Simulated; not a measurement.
**P4C: one candidate of a structure search**

Where does this trial cell of P4C go when cell and atoms are let free?

Method: DFT PBE, scalar-relativistic, plane waves, PAW.

### Step 1. The structure to begin with

It takes space group I4/m (No. 87, tetragonal). The conventional cell has a = 6.518 Å, b = 6.518 Å, c = 3.995 Å, α = 90.00°, β = 90.00°, γ = 90.00°. P (site symmetry m) is surrounded by 9 P at 2.84 to 2.98 Å and 3 C at 2.85 to 2.92 Å. Around C (site symmetry 4/m) lie 12 P at 2.85 to 2.92 Å.

Coordinates:

```xyz
5
Lattice="-3.2592 3.2592 1.9973 3.2592 -3.2592 1.9973 3.2592 3.2592 -1.9973" Properties=species:S:1:pos:R:3 pbc="T T T"
P     1.9255    0.6619    1.9973
P    -0.6619    1.9255    1.9973
P     3.9211    1.3337    0.0000
P     1.3337    2.5973    0.0000
C     0.0000    0.0000    0.0000
```

Recipe of the guess: species swapped into a database cell of MnAu4 (I4/m, No. 87), with C on the Mn sites and P on the Au sites. Its size is a rough estimate.

### Step 2. The guess as it stands, on a coarse mesh

input.yaml

```yaml
crystal:
  lattice:
    - [-3.25918573, 3.25918573, 1.99732587]
    - [3.25918573, -3.25918573, 1.99732587]
    - [3.25918573, 3.25918573, -1.99732587]
  atoms:
    - { symbol: P, position: [0.60154496, 0.79538827, 0.39693323] }
    - { symbol: P, position: [0.79538827, 0.39845504, 0.19384331] }
    - { symbol: P, position: [0.20461173, 0.60154496, 0.80615669] }
    - { symbol: P, position: [0.39845504, 0.20461173, 0.60306677] }
    - { symbol: C, position: [0.0, 0.0, 0.0] }
basis:
  ecutwfc: 420
kpoints:
  mp_grid: { grid: [6, 6, 6] }
hamiltonian:
  xc: pbe
scf:
  occupations: { method: gaussian, width: 0.1 }
  lower_state_search: "off"
output:
  forces: true
  stress: true
  eigenvalues: true
```

Started as:

```bash
dft run input.yaml --threads 1 --pin off --max-ram 2560MiB --backend cpu --events-out ev --progress --plain --runs-dir out
```

What it wrote (excerpt; [...] marks lines left out):

```text
Warning: RAYON_NUM_THREADS=1 ignored (pool sized by the plan → 1); use --threads N
[...]
Pseudopotentials: kind: paw
Pseudopotential: P, paw, valence charge 5, recommended cutoff 420 eV (normal), P.paw
Pseudopotential: C, paw, valence charge 4, recommended cutoff 420 eV (normal), C.paw
Functional definition: PBE
[...]
Crystal: 5 atoms, lattice volume = 84.865 Å³
Basis set: ecut = 420 eV, 1671 PW (Γ), exchange–correlation on 72×72×72 points (8 copies of the dense FFT grid, shifted against one another)
Bands: 17, of which v1, the nominal top of the filled ones, is band 12 counted from 1 (11 counted from 0)
Symmetry: 8 space group operations
Space group: I4/m (ITA 87), of the structure as read, at distance tolerance 4.4e-5 Å
[...]
Fermi energy:    7.478102 eV
[...]
--- Forces (eV/Å), atoms counted from 1 ---
  atom   1  P     -0.35247794     0.08686226     0.00000000
  atom   2  P     -0.08686226    -0.35247794     0.00000000
  atom   3  P      0.08686226     0.35247794    -0.00000000
  atom   4  P      0.35247794    -0.08686226     0.00000000
  atom   5  C     -0.00000000     0.00000000     0.00000000
[...]
--- Stress (GPa, compression-positive) ---
      -15.972439       0.000000       0.000000
       -0.000000     -15.972439       0.000000
        0.000000       0.000000     -16.052200
  P = ⅓ Tr σ = -15.9990 GPa (-159.990 kbar)
--- Band table (eV; the first three rows and the last of 36) ---
  k-point 0: bands = ["-6.7988", "-1.3707", "-1.1772", "-1.1772", "-0.9868", "3.7122", "4.0181", "4.4725", "4.4725", "5.3389", "5.3389", "5.3856", "5.8905", "7.2411", "7.2411", "7.5189", "7.8073"]
[...]
```

Wall time 3.5 s (1 thread of Intel Xeon at 2.70GHz, shared host); peak memory 0.38 GiB.

From the probe: pressure -16.0 GPa, largest force 0.36 eV/Å, gap on this mesh none (metal). A guess like this is first relaxed loosely on the coarse mesh.

### Step 3. Spin check on a coarse mesh

Edit input.yaml of step 2 so:

```diff
@@ -10,3 +10,3 @@
     - { symbol: P, position: [0.39845504, 0.20461173, 0.60306677] }
-    - { symbol: C, position: [0.0, 0.0, 0.0] }
+    - { symbol: C, position: [0.0, 0.0, 0.0], spin: 1.0 }
 basis:
@@ -24 +24,4 @@
   eigenvalues: true
+  populations: true
+magnetization:
+  spin_polarized: true
```

Started as:

```bash
dft run input.yaml --threads 1 --pin off --max-ram 2560MiB --backend cpu --events-out ev --progress --plain --runs-dir out
```

What it wrote (excerpt; [...] marks lines left out):

```text
[...]
SCF converged after 19 iterations
Magnetization: 0.0000 μB (12.0000 up, 12.0000 down)
Absolute magnetization: 0.0000 μB (∫|ρ↑−ρ↓|, with the PAW one-centre terms)
Spin contamination: 0.0000 ħ² per cell (⟨S²⟩ above its minimum at these occupations)
[...]
  k-point 0 ↑: bands = ["-6.7988", "-1.3707", "-1.1772", "-1.1772", "-0.9868", "3.7122", "4.0181", "4.4725", "4.4725", "5.3389", "5.3389", "5.3856", "5.8905", "7.2411", "7.2411", "7.5189", "7.8073", "12.1212"]
[...]
--- Löwdin populations: 5 sites ---
  site symbol       q [e]    m [muB]
     0      P      4.8232     0.0000
     1      P      4.8232     0.0000
     2      P      4.8232     0.0000
     3      P      4.8232     0.0000
     4      C      4.4058    -0.0000
  spilling = 0.012563 (of n_electrons = 24.000000)
```

It took 15 s on 1 thread of Intel Xeon at 2.70GHz, shared host; peak memory 0.42 GiB.

Per atom:

```tsv
atom	Löwdin electrons
P1	4.82
P2	4.82
P3	4.82
P4	4.82
C5	4.41
```

The Löwdin counts miss 0.30 of the 24 electrons, which the atomic orbitals do not span, so they are no charges.

The same cell is solved with trial moments on C. The largest site moment that stays is 0.00 μB and the cell's total 0.00 μB. The workflow keeps spin only above 0.25 μB on a site, so the next run goes without spin.

(Part 1 of 3 ends here.)
